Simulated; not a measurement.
# SiH₃Br (singlet): correlated methods under varied settings at distance Br1–H2 along a hydrogen transfer = 1.638 Å

What do other methods and options give for SiH₃Br (singlet) at this geometry, and how long do they take?

The runs use an electronic-structure code, Gaussian basis; the settings change from run to run.

6 further runs of the same task are left out: 6 that didn't finish.

**1. The geometry**

The geometry derives from fragments relaxed apart (PBE0/def2-TZVP) and kept rigid, so it is no stationary point. A hydrogen atom is moved between rigid fragments. No spin-orbit coupling is included. The filled d shell of Br may be among the frozen orbitals whatever the setting's name suggests; the logs give the count.

5 atoms, charge 0, spin multiplicity 1.

Atoms are counted from 1 here; the program's logs count them from 0.

Bond lengths: Br1–H2 1.638 Å, Si3–H4 1.526 Å, Si3–H5 1.526 Å. Angles: H4–Si3–H5 91.2°.

**2. BCCD on RHF/cc-pVDZ**

The input, in.yaml:

```yaml
crystal:
  periodic: [false, false, false]
  atoms:
    - {symbol: Br, position_ang: [-1.008098, 0.015876, 0.000000]}
    - {symbol: H, position_ang: [0.629902, 0.015876, 0.000000]}
    - {symbol: Si, position_ang: [2.613902, 0.015876, 0.000000]}
    - {symbol: H, position_ang: [3.226083, -0.858408, 1.090012]}
    - {symbol: H, position_ang: [3.226082, -0.858408, -1.090012]}
basis:
  gaussian: {orbitals: cc-pVDZ}
magnetization: {spin_polarized: false}
correlation: {method: bccd, electrons: outside_noble_gas}
accuracy: high
scf: {lower_state_search: off}
output: {forces: true}
```

Launch:

```sh
> dft run in.yaml --threads 1 --pin off --events-out ev --progress --plain --max-ram 2393MiB
```

Log (excerpt; [...] marks lines left out):

```text
Functional definition: HF
  name "HF"
  cite "Fock, Z. Phys. 61, 126 (1930) doi:10.1007/BF01340294"
  parent pbe
[...]
1193 factors; integrals over basis functions are off by at most 4.7e-9 eV
[...]
mean field -77905.18999743 eV, -2862.9629263712 hartree, gradient 2.5e-8 eV, S^2 0.000000; 0 other end points of the search recorded, 0 dependent functions left out; unrestricted orbitals would lower it
19 core orbitals not correlated: weight in the atoms' cores, before any rotation towards them, 1.000 or more for the frozen orbitals, at most 0.000 for the correlated occupied ones
reference -77905.18999743 eV, -2862.9629263712 hartree; 7, 7 occupied and 34, 34 virtual orbitals, 1193 factors
second order -6.15458347 eV of doubles, -0.00000000 eV of singles
cycle   1  -6.94446825 eV  change   -7.9e-1 eV  update   7.5e-2
[...]
cycle  28  -7.26106853 eV  change  -2.7e-11 eV  update   1.1e-9
[...]
Total energy: -77912.45106596 eV, -2863.2297657179 hartree
Atom 0 at    -1.008098     0.015876     0.000000 Å, force     1.972397    -0.181396    -0.000000 eV/Å
Atom 1 at     0.629902     0.015876     0.000000 Å, force    -2.135897     0.406963     0.000000 eV/Å
Atom 2 at     2.613902     0.015876     0.000000 Å, force     0.277592    -0.634179     0.000000 eV/Å
Atom 3 at     3.226083    -0.858408     1.090012 Å, force    -0.057046     0.204307     0.122388 eV/Å
Atom 4 at     3.226082    -0.858408    -1.090012 Å, force    -0.057046     0.204307    -0.122388 eV/Å
Dipole moment:     0.530634     0.040138     0.000000 e Å
Checks for a lower state left out: starts, cluster_reference, orbital_swaps, neighbouring_geometries, increment
```

Wall time 7.5 s (1 thread of AMD EPYC 7R43, shared host).

From the report: correlation -7.2611 eV; largest double amplitude 0.13.

**3. BCCD(T)/6-31G**

Edit in.yaml of step 2 so:

```diff
@@ -9,7 +9,6 @@
 basis:
-  gaussian: {orbitals: cc-pVDZ}
+  gaussian: {orbitals: 6-31G}
 magnetization: {spin_polarized: false}
-correlation: {method: bccd, electrons: outside_noble_gas}
-accuracy: high
+hamiltonian: {xc: {name: r2SCAN}}
+correlation: {method: bccd_t, electrons: all}
 scf: {lower_state_search: off}
-output: {forces: true}
```

Same command.

Log (excerpt; [...] marks lines left out):

```text
Functional definition: r2SCAN
  name "r2SCAN"
  cite "Furness, Kaplan, Ning, Perdew & Sun, J. Phys. Chem. Lett. 11, 8208 (2020) doi:10.1021/acs.jpclett.0c02405"
  cite "Furness, Kaplan, Ning, Perdew & Sun, J. Phys. Chem. Lett. 11, 9248 (2020) doi:10.1021/acs.jpclett.0c03077"
  parent r2scan
[...]
495 factors; integrals over basis functions are off by at most 6.7e-4 eV
[...]
mean field -77957.47933170 eV, -2864.8845239627 hartree, gradient 5.1e-6 eV, S^2 0.000000; 0 other end points of the search recorded, 0 dependent functions left out
reference -77894.26650317 eV, -2862.5614953614 hartree; 26, 26 occupied and 22, 22 virtual orbitals, 495 factors
second order -8.09748686 eV of doubles, -0.30531855 eV of singles
cycle   1  -8.27782321 eV  change    1.2e-1 eV  update   7.5e-2
[...]
cycle  11  -8.63830591 eV  change   -2.9e-5 eV  update   3.0e-5
perturbative correction -0.12246867 eV, -0.0045006408 hartree
Total energy: -77903.02727775 eV, -2862.8834478890 hartree
Checks for a lower state left out: stability, starts, cluster_reference, orbital_swaps, neighbouring_geometries, increment
```

Wall time 2.8 s (1 thread of AMD EPYC 7R43, shared host).

From the report: correlation -8.7608 eV; largest double amplitude 0.14.

**4. CASSCF(2,3)/cc-pVDZ**

Edit in.yaml of step 3 so:

```diff
@@ -9,6 +9,6 @@
 basis:
-  gaussian: {orbitals: 6-31G}
-magnetization: {spin_polarized: false}
-hamiltonian: {xc: {name: r2SCAN}}
-correlation: {method: bccd_t, electrons: all}
-scf: {lower_state_search: off}
+  gaussian: {orbitals: cc-pVDZ, point_charges: [{charge: 1.00, position_ang: [6.441, -0.929, 0.426]}]}
+correlation: {active_space: {window: {electrons: 2, orbitals: 3}, states: [{multiplicity: 1, weights: [1, 1, 1, 1]}, {multiplicity: 3, weights: [1]}], root: 0}}
+accuracy: high
+scf: {lower_state_search: full}
+output: {forces: true}
```

The command is unchanged.

Log (excerpt; [...] marks lines left out):

```text
Functional definition: HF
  name "HF"
  cite "Fock, Z. Phys. 61, 126 (1930) doi:10.1007/BF01340294"
  parent pbe
[...]
1193 factors; integrals over basis functions are off by at most 4.7e-9 eV
[...]
mean field -77905.01859722 eV, -2862.9566275296 hartree, gradient 2.1e-8 eV, S^2 0.000000; 0 other end points of the search recorded, 0 dependent functions left out
reference -77905.01859722 eV, -2862.9566275296 hartree; 26, 26 occupied and 34, 34 virtual orbitals, 1193 factors
state -77905.16944704 eV, -2862.9621711583 hartree
state -77902.46370127 eV, -2862.8627368352 hartree
state -77899.78333338 eV, -2862.7642351322 hartree
state -77897.34147017 eV, -2862.6744983144 hartree
state -77904.41054731 eV, -2862.9342821076 hartree
[...]
Total energy: -77905.16944704 eV, -2862.9621711583 hartree
Atom 0 at    -1.008098     0.015876     0.000000 Å, force     2.285982    -0.180370     0.085140 eV/Å
Atom 1 at     0.629902     0.015876     0.000000 Å, force    -2.624073     0.383577    -0.246564 eV/Å
Atom 2 at     2.613902     0.015876     0.000000 Å, force    -0.214561    -0.314325     0.539959 eV/Å
Atom 3 at     3.226083    -0.858408     1.090012 Å, force     0.253490     0.303285    -0.047483 eV/Å
Atom 4 at     3.226082    -0.858408    -1.090012 Å, force     0.291759    -0.054059    -0.334898 eV/Å
Dipole moment:     0.294474     0.125149    -0.038426 e Å
```

Run time: 8.5 s. Hardware: 1 thread of AMD EPYC 7R43, shared host.

From the report: 9 determinants; active occupations (of the averaged states) 1.00, 0.80, 0.20.

**5. CCSD(T) on UHF/cc-pVDZ**

The input, in.yaml:

```yaml
crystal:
  periodic: [false, false, false]
  atoms:
    - {symbol: Br, position_ang: [-1.008098, 0.015876, 0.000000]}
    - {symbol: H, position_ang: [0.629902, 0.015876, 0.000000]}
    - {symbol: Si, position_ang: [2.613902, 0.015876, 0.000000]}
    - {symbol: H, position_ang: [3.226083, -0.858408, 1.090012]}
    - {symbol: H, position_ang: [3.226082, -0.858408, -1.090012]}
basis:
  gaussian: {orbitals: cc-pVDZ}
magnetization: {spin_polarized: true, initial_magnetization: 0}
correlation: {method: ccsd_t, electrons: outside_noble_gas}
accuracy: high
```

The command is unchanged.

Log (excerpt; [...] marks lines left out):

```text
Functional definition: HF
  name "HF"
  cite "Fock, Z. Phys. 61, 126 (1930) doi:10.1007/BF01340294"
  parent pbe
[...]
1193 factors; integrals over basis functions are off by at most 4.7e-9 eV
[...]
mean field -77905.39860769 eV, -2862.9705926569 hartree, gradient 1.7e-8 eV, S^2 0.563042; 4 other end points of the search recorded, 0 dependent functions left out
determinant -77905.39860769 eV, -2862.9705926569 hartree, with singles and doubles -77912.36610506 eV, -2863.2266434626 hartree
determinant -77902.76222867 eV, -2862.8737075148 hartree, with singles and doubles -77909.43571818 eV, -2863.1189537310 hartree
determinant -77902.75244344 eV, -2862.8733479144 hartree, with singles and doubles -77909.41455666 eV, -2863.1181760595 hartree
determinant -77905.18999743 eV, -2862.9629263712 hartree, with singles and doubles -77912.45712864 eV, -2863.2299885174 hartree
19 core orbitals not correlated: weight in the atoms' cores, before any rotation towards them, 1.000 or more for the frozen orbitals, at most 0.000 for the correlated occupied ones
reference -77905.39860769 eV, -2862.9705926569 hartree; 7, 7 occupied and 34, 34 virtual orbitals, 1193 factors
second order -5.74187122 eV of doubles, -0.00000000 eV of singles
cycle   1  -6.97089367 eV  change   -3.4e-3 eV  update   9.7e-3
[...]
cycle  32  -7.01511537 eV  change   6.7e-10 eV  update  3.9e-10
perturbative correction -0.18800644 eV, -0.0069091091 hartree
Total energy: -77912.60172950 eV, -2863.2353025009 hartree
```

Wall time 15 s (1 thread of AMD EPYC 7R43, shared host).

From the report: ⟨S²⟩ of the determinant 0.563 (pure singlet: 0.00); correlation -7.2031 eV; T1 0.069; largest double amplitude 0.13. The determinant is far from a pure spin state, so its energy mixes those of several spin states (harmless only where they are near-degenerate, as at dissociation).

**6. The runs in one table**

Where basis and cores are those of an earlier RCCSDT(Q)/cc-pVDZ run (-77912.6825 eV), and the state is the same kind, the miss against it is given.

```csv
level,correlated,functions,energy (eV),from RCCSDT(Q) (meV),time
BCCD on RHF/cc-pVDZ,outside noble gas,60,-77912.4511,231.4,7.5 s
BCCD(T)/6-31G (on r2SCAN orbitals),all,48,-77903.0273,,2.8 s
"CASSCF(2,3)/cc-pVDZ (lowest root of an average, beside a point charge)",,60,-77905.1694,,8.5 s
CCSD(T) on UHF/cc-pVDZ,outside noble gas,60,-77912.6017,80.7,15 s
```

**7. Results**

| quantity | value |
| --- | --- |
| runs | 4 |
| quickest | BCCD(T)/6-31G (on r2SCAN orbitals), 2.8 s |
| slowest | CCSD(T) on UHF/cc-pVDZ, 15 s |

What this shows: Total energies in different bases, with other cores or another treatment of relativity can't be set against each other. CCSD(T) on UHF/cc-pVDZ took 5 times as long as BCCD(T)/6-31G (on r2SCAN orbitals); the jobs differ in more than the method. Among the correlated runs with a miss given, it spans +81 to +231 meV.
